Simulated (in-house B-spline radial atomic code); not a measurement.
# Lr⁴⁶⁺: excited configurations

Aim: the energies of several excited configurations of Lr⁴⁶⁺ above a reference configuration, each from its own self-consistent run.

Program: in-house B-spline radial atomic code version 1. Level of theory: Dirac-Hartree-Fock, average of configuration, Fermi nucleus, basis-set limit. These are calculated values, not measurements, unless marked.

## Step 1: What is computed

| Item | Value |
| --- | --- |
| element | lawrencium (Z = 103) |
| charge | +46 |
| electrons | 57 |
| configuration | [Kr] 4d10 4f11 |
| Hamiltonian | Dirac-Coulomb |
| nucleus | Fermi, rms radius 5.947 fm |

Outer shells as boxes (Hund's rule):

[Kr] 4d10 4f11
```
[Kr] core
4d [↑↓][↑↓][↑↓][↑↓][↑↓]
4f [↑↓][↑↓][↑↓][↑↓][↑ ][↑ ][↑ ]
```

The boxes draw the filling by Hund's rule, which heavy ions in jj coupling don't follow; these runs average over all states of the configuration.

Settings of the run:

```ini
Z = 103
electrons = 57.0
configuration = [Kr] 4d10 4f11
hamiltonian = dirac
method = hf
spin_polarised = False
nucleus = fermi
rms_radius = 5.946506266393366
mass_number = 266
atomic_mass = 266.119874
speed_of_light = 137.035999084
```

The reference is known from an earlier run: -36450.336761 hartree in all. Up to eight levels, counted from the top:

```
orbital  occupation  energy (eV)  <r> (bohr)
  3d5/2           6     -6781.80      0.1219
  4s1/2           2     -3956.88      0.2604
  4p1/2           2     -3747.11      0.2564
  4p3/2           4     -3263.44      0.2909
  4d3/2           4     -2937.05      0.2815
  4d5/2           6     -2849.70      0.2911
  4f5/2     4.71429     -2438.86      0.2674
  4f7/2     6.28571     -2413.46      0.2717
```

## Step 2: [Kr] 4d10 4f10 7d1

The settings differ from step 1 so:

```diff
@@ -2,3 +2,3 @@
 electrons = 57.0
-configuration = [Kr] 4d10 4f11
+configuration = [Kr] 4d10 4f10 7d1
 hamiltonian = dirac
```

From the run's result record (rounded, not every field):

```text
{
  "status": "converged",
  "scf [iteration, energy, orbital gradient]": [
    [1, -36203.4623, 7.71],
    [2, -36375.3747867, 1.95],
    [3, -36386.9256001, 0.72],
    [4, -36388.5293358, 0.267],
    [5, -36388.7582174, 0.0675],
    [6, -36388.7773298, 0.0019],
    [7, -36388.7773383, 2.39e-05],
    [8, -36388.7773384, 3.39e-07]
  ],
  "energy [hartree]": {"total": -36388.7773383, "kinetic": 48182.6551327, "nuclear": -92988.966048, "coulomb": 8908.46784957, "exact_exchange": -490.934272579},
  "breit [hartree]": {"gaunt": 62.84391, "retardation": -6.459801, "frequency_dependence": -1.726377},
  "qed [hartree]": {"self_energy": 56.39683, "uehling": -17.04274, "wichmann_kroll": 1.016274},
  "recoil [hartree]": 0.04056771,
  "total_with_corrections [hartree]": -36293.7086793,
  "orbitals [hartree, bohr; first row names the columns]": [
    ["name", "occ", "eps", "<r>"],
    ["1s1/2", 2.0, -5739.0325, 0.011431],
    ["2s1/2", 2.0, -1186.6863, 0.047013],
    ["2p1/2", 2.0, -1150.9005, 0.037374],
    ["2p3/2", 4.0, -899.46132, 0.049176],
    ["3s1/2", 2.0, -364.98913, 0.12287],
    ["3p1/2", 2.0, -348.58802, 0.11459],
    ["3p3/2", 4.0, -287.99831, 0.13526],
    ["3d3/2", 4.0, -263.00534, 0.11593],
    ["3d5/2", 6.0, -251.69546, 0.1218],
    ["4s1/2", 2.0, -147.42849, 0.25971],
    ["4p1/2", 2.0, -139.7236, 0.25562],
    ["4p3/2", 4.0, -121.7997, 0.28975],
    ["4d3/2", 4.0, -109.82009, 0.2801],
    ["4d5/2", 6.0, -106.57316, 0.2896],
    ["4f5/2", 4.2857, -91.662109, 0.26538],
    ["4f7/2", 5.7143, -90.713512, 0.26967],
    ["7d3/2", 0.4, -27.61382, 1.2197],
    ["7d5/2", 0.6, -27.249872, 1.2368]
  ],
  "sum_r [bohr^k]": {"-1": 903.1931, "1": 11.55475, "2": 4.471204},
  "energy_minus_base [hartree]": 61.5594223,
  "energy_minus_base_with_corrections [hartree]": 61.5421165
}
```

It took 0.91 s on 1 thread, shared host.

energy_minus_base is the energy less that of the reference run.

Radial density 4πr²n(r) and radial functions P(r) = rR(r):

| r (bohr) | 4πr²n | 4f7/2 | 7d5/2 |
| --- | --- | --- | --- |
| 0.00132 | 58.91 | 0.0000 | 0.0000 |
| 0.00202 | 89.98 | 0.0000 | 0.0002 |
| 0.00310 | 127.3 | 0.0000 | 0.0005 |
| 0.00474 | 159.9 | 0.0000 | 0.0017 |
| 0.00726 | 171.8 | 0.0002 | 0.0055 |
| 0.0111 | 157.2 | 0.0010 | 0.0167 |
| 0.0170 | 148.4 | 0.0048 | 0.0471 |
| 0.0261 | 183.8 | 0.0210 | 0.1200 |
| 0.0399 | 200.6 | 0.0816 | 0.2554 |
| 0.0611 | 166.1 | 0.2741 | 0.4066 |
| 0.0936 | 197.4 | 0.7465 | 0.3428 |
| 0.143 | 148.2 | 1.5103 | -0.1682 |
| 0.219 | 128.0 | 2.0535 | -0.5333 |
| 0.336 | 87.55 | 1.6007 | 0.3054 |
| 0.514 | 8.755 | 0.5646 | 0.3868 |
| 0.787 | 0.7331 | 0.0582 | -0.8284 |
| 1.21 | 1.092 | 0.0008 | 1.0247 |
| 1.85 | 0.2386 | 0.0000 | 0.5014 |
| 2.83 | 7.759e-05 | 0.0000 | 0.0093 |
| 4.33 | 6.145e-10 | 0.0000 | 0.0000 |

On the record's full grid the radial density has clear maxima near r = 0.0073, 0.032, 0.094, 0.27, 1.5 bohr.

## Step 3: Configuration [Kr] 4d10 4f10 5s1

The settings differ from step 2 so:

```diff
@@ -2,3 +2,3 @@
 electrons = 57.0
-configuration = [Kr] 4d10 4f10 7d1
+configuration = [Kr] 4d10 4f10 5s1
 hamiltonian = dirac
```

Results of the run:

```text
{
  "status": "converged",
  "scf [iteration, energy, orbital gradient]": [
    [1, -36253.2881161, 8.49],
    [2, -36423.1728417, 2.33],
    [3, -36434.6915578, 0.861],
    [4, -36436.2858852, 0.318],
    [5, -36436.513006, 0.0815],
    [6, -36436.531978, 0.00211],
    [7, -36436.531986, 2.16e-05],
    [8, -36436.531986, 4.93e-07]
  ],
  "energy [hartree]": {"total": -36436.531986, "kinetic": 48254.9727432, "nuclear": -93177.6412819, "coulomb": 8978.02667201, "exact_exchange": -491.890119316},
  "breit [hartree]": {"gaunt": 62.9247, "retardation": -6.469382, "frequency_dependence": -1.724389},
  "qed [hartree]": {"self_energy": 56.48919, "uehling": -17.07242, "wichmann_kroll": 1.017901},
  "recoil [hartree]": 0.04062667,
  "total_with_corrections [hartree]": -36341.3257626,
  "orbitals [hartree, bohr; first row names the columns]": [
    ["name", "occ", "eps", "<r>"],
    ["1s1/2", 2.0, -5737.5025, 0.011431],
    ["2s1/2", 2.0, -1185.3265, 0.047013],
    ["2p1/2", 2.0, -1149.4869, 0.037376],
    ["2p3/2", 4.0, -898.08253, 0.049179],
    ["3s1/2", 2.0, -363.74302, 0.12287],
    ["3p1/2", 2.0, -347.30272, 0.11461],
    ["3p3/2", 4.0, -286.7342, 0.13529],
    ["3d3/2", 4.0, -261.71718, 0.11596],
    ["3d5/2", 6.0, -250.41334, 0.12183],
    ["4s1/2", 2.0, -146.33867, 0.25982],
    ["4p1/2", 2.0, -138.58092, 0.25582],
    ["4p3/2", 4.0, -120.69646, 0.29017],
    ["4d3/2", 4.0, -108.69227, 0.28053],
    ["4d5/2", 6.0, -105.45633, 0.29009],
    ["4f5/2", 4.2857, -90.515495, 0.2659],
    ["4f7/2", 5.7143, -89.571101, 0.27022],
    ["5s1/2", 1.0, -75.165948, 0.47595]
  ],
  "sum_r [bohr^k]": {"-1": 905.0257, "1": 10.81358, "2": 3.036875},
  "energy_minus_base [hartree]": 13.8047747,
  "energy_minus_base_with_corrections [hartree]": 13.9250332
}
```

Wall time 0.74 s (1 thread, shared host).

## Step 4: [Kr] 4d10 4f10 7s1

The settings differ from step 3 so:

```diff
@@ -2,3 +2,3 @@
 electrons = 57.0
-configuration = [Kr] 4d10 4f10 5s1
+configuration = [Kr] 4d10 4f10 7s1
 hamiltonian = dirac
```

Results of the run:

```text
{
  "status": "converged",
  "scf [iteration, energy, orbital gradient]": [
    [1, -36208.2853982, 7.71],
    [2, -36380.6134231, 2.03],
    [3, -36391.7331774, 0.755],
    [4, -36393.2946567, 0.282],
    [5, -36393.5220872, 0.0699],
    [6, -36393.5402131, 0.00185],
    [7, -36393.5402205, 2.21e-05],
    [8, -36393.5402205, 5.15e-07]
  ],
  "energy [hartree]": {"total": -36393.5402205, "kinetic": 48193.9431946, "nuclear": -93009.8473906, "coulomb": 8913.34748747, "exact_exchange": -490.983512016},
  "breit [hartree]": {"gaunt": 62.85462, "retardation": -6.460472, "frequency_dependence": -1.725878},
  "qed [hartree]": {"self_energy": 56.42232, "uehling": -17.051, "wichmann_kroll": 1.016727},
  "recoil [hartree]": 0.04059117,
  "total_with_corrections [hartree]": -36298.4433153,
  "orbitals [hartree, bohr; first row names the columns]": [
    ["name", "occ", "eps", "<r>"],
    ["1s1/2", 2.0, -5738.9142, 0.011431],
    ["2s1/2", 2.0, -1186.6077, 0.047012],
    ["2p1/2", 2.0, -1150.8098, 0.037375],
    ["2p3/2", 4.0, -899.37658, 0.049177],
    ["3s1/2", 2.0, -364.91269, 0.12287],
    ["3p1/2", 2.0, -348.5046, 0.11459],
    ["3p3/2", 4.0, -287.91408, 0.13526],
    ["3d3/2", 4.0, -262.92075, 0.11593],
    ["3d5/2", 6.0, -251.61059, 0.1218],
    ["4s1/2", 2.0, -147.35165, 0.25969],
    ["4p1/2", 2.0, -139.63832, 0.25562],
    ["4p3/2", 4.0, -121.71527, 0.28975],
    ["4d3/2", 4.0, -109.73215, 0.28011],
    ["4d5/2", 6.0, -106.48542, 0.28961],
    ["4f5/2", 4.2857, -91.574903, 0.26538],
    ["4f7/2", 5.7143, -90.626318, 0.26968],
    ["7s1/2", 1.0, -32.158391, 1.101]
  ],
  "sum_r [bohr^k]": {"-1": 903.3961, "1": 11.4259, "2": 4.125098},
  "energy_minus_base [hartree]": 56.7965401,
  "energy_minus_base_with_corrections [hartree]": 56.8074805
}
```

Run time: 0.79 s. Hardware: 1 thread, shared host.

## Step 5: Run with [Kr] 4d9 4f11 5p1

The settings differ from step 4 so:

```diff
@@ -2,3 +2,3 @@
 electrons = 57.0
-configuration = [Kr] 4d10 4f10 7s1
+configuration = [Kr] 4d9 4f11 5p1
 hamiltonian = dirac
```

Results of the run:

```text
{
  "status": "converged",
  "scf [iteration, energy, orbital gradient]": [
    [1, -36223.2047409, 8.04],
    [2, -36397.2232528, 2.24],
    [3, -36409.8329987, 0.821],
    [4, -36411.545552, 0.3],
    [5, -36411.7821557, 0.0792],
    [6, -36411.8032659, 0.00255],
    [7, -36411.8032799, 2.56e-05],
    [8, -36411.8032799, 7.46e-07]
  ],
  "energy [hartree]": {"total": -36411.8032799, "kinetic": 48211.3588678, "nuclear": -93105.6709972, "coulomb": 8972.70753583, "exact_exchange": -490.198686346},
  "breit [hartree]": {"gaunt": 62.84462, "retardation": -6.459518, "frequency_dependence": -1.729958},
  "qed [hartree]": {"self_energy": 56.4083, "uehling": -17.04542, "wichmann_kroll": 1.016473},
  "recoil [hartree]": 0.0405588,
  "total_with_corrections [hartree]": -36316.7282216,
  "orbitals [hartree, bohr; first row names the columns]": [
    ["name", "occ", "eps", "<r>"],
    ["1s1/2", 2.0, -5737.9639, 0.011431],
    ["2s1/2", 2.0, -1185.6351, 0.047009],
    ["2p1/2", 2.0, -1149.868, 0.037371],
    ["2p3/2", 4.0, -898.40085, 0.04917],
    ["3s1/2", 2.0, -363.72439, 0.12286],
    ["3p1/2", 2.0, -347.34681, 0.11458],
    ["3p3/2", 4.0, -286.74214, 0.13525],
    ["3d3/2", 4.0, -261.75943, 0.11605],
    ["3d5/2", 6.0, -250.44025, 0.12194],
    ["4s1/2", 2.0, -146.24509, 0.25991],
    ["4p1/2", 2.0, -138.51655, 0.25584],
    ["4p3/2", 4.0, -120.64646, 0.29017],
    ["4d3/2", 3.6, -108.76287, 0.28046],
    ["4d5/2", 5.4, -105.53063, 0.28996],
    ["4f5/2", 4.7143, -90.45434, 0.2661],
    ["4f7/2", 6.2857, -89.512016, 0.2704],
    ["5p1/2", 0.33333, -71.659943, 0.48004],
    ["5p3/2", 0.66667, -65.227269, 0.52922]
  ],
  "sum_r [bohr^k]": {"-1": 904.3262, "1": 10.83464, "2": 3.068381},
  "energy_minus_base [hartree]": 38.5334808,
  "energy_minus_base_with_corrections [hartree]": 38.5225741
}
```

It took 0.85 s on 1 thread, shared host.

## Step 6: Configuration [Kr] 4d10 4f10 5d1

The settings differ from step 5 so:

```diff
@@ -2,3 +2,3 @@
 electrons = 57.0
-configuration = [Kr] 4d9 4f11 5p1
+configuration = [Kr] 4d10 4f10 5d1
 hamiltonian = dirac
```

Results of the run:

```text
{
  "status": "converged",
  "scf [iteration, energy, orbital gradient]": [
    [1, -36236.7508854, 7.69],
    [2, -36406.511696, 2.01],
    [3, -36418.6863248, 0.721],
    [4, -36420.3519071, 0.261],
    [5, -36420.5842537, 0.0688],
    [6, -36420.6045863, 0.00202],
    [7, -36420.6045967, 2.54e-05],
    [8, -36420.6045967, 5.61e-07]
  ],
  "energy [hartree]": {"total": -36420.6045967, "kinetic": 48215.08847, "nuclear": -93110.9167016, "coulomb": 8966.73233374, "exact_exchange": -491.508698785},
  "breit [hartree]": {"gaunt": 62.87765, "retardation": -6.465685, "frequency_dependence": -1.726304},
  "qed [hartree]": {"self_energy": 56.39567, "uehling": -17.04217, "wichmann_kroll": 1.01624},
  "recoil [hartree]": 0.04058282,
  "total_with_corrections [hartree]": -36325.5086095,
  "orbitals [hartree, bohr; first row names the columns]": [
    ["name", "occ", "eps", "<r>"],
    ["1s1/2", 2.0, -5737.841, 0.011431],
    ["2s1/2", 2.0, -1185.5145, 0.047014],
    ["2p1/2", 2.0, -1149.7215, 0.037375],
    ["2p3/2", 4.0, -898.29354, 0.049178],
    ["3s1/2", 2.0, -363.90622, 0.12289],
    ["3p1/2", 2.0, -347.49678, 0.11461],
    ["3p3/2", 4.0, -286.92801, 0.13529],
    ["3d3/2", 4.0, -261.9171, 0.11595],
    ["3d5/2", 6.0, -250.61339, 0.12183],
    ["4s1/2", 2.0, -146.46773, 0.25984],
    ["4p1/2", 2.0, -138.76177, 0.25576],
    ["4p3/2", 4.0, -120.86334, 0.28999],
    ["4d3/2", 4.0, -108.88319, 0.28039],
    ["4d5/2", 6.0, -105.6438, 0.28992],
    ["4f5/2", 4.2857, -90.704812, 0.26578],
    ["4f7/2", 5.7143, -89.759506, 0.27009],
    ["5d3/2", 0.4, -59.945226, 0.53523],
    ["5d5/2", 0.6, -58.756115, 0.54715]
  ],
  "sum_r [bohr^k]": {"-1": 904.3771, "1": 10.87632, "2": 3.112596},
  "energy_minus_base [hartree]": 29.732164,
  "energy_minus_base_with_corrections [hartree]": 29.7421863
}
```

Wall time 0.83 s (1 thread, shared host).

## Step 7: The excitation energies

| net move | configuration | energy above the reference (eV) | with Breit, QED, recoil (eV) | largest <r> (bohr) |
| --- | --- | --- | --- | --- |
| 4f → 5s | [Kr] 4d10 4f10 5s1 | 375.65 | 378.92 | 0.476 |
| 4f → 5d | [Kr] 4d10 4f10 5d1 | 809.05 | 809.33 | 0.547 |
| 4d → 5p | [Kr] 4d9 4f11 5p1 | 1048.55 | 1048.25 | 0.529 |
| 4f → 7s | [Kr] 4d10 4f10 7s1 | 1545.51 | 1545.81 | 1.10 |
| 4f → 7d | [Kr] 4d10 4f10 7d1 | 1675.12 | 1674.65 | 1.24 |

Quantum defects of the promoted electron, δ = n − ζ/√(−2ε) with ζ = 47 and ε its orbital energy in hartree:

| promotion | δ |
| --- | --- |
| 4f → 5s | 1.167 |
| 4f → 5d | 0.682 |
| 4d → 5p | 0.951 |
| 4f → 7s | 1.139 |
| 4f → 7d | 0.650 |

**Reading.** The lowest of them is 4f → 5s at 375.65 eV and the highest 4f → 7d at 1675.12 eV. These are averages over configurations, without correlation, not spectroscopic levels.
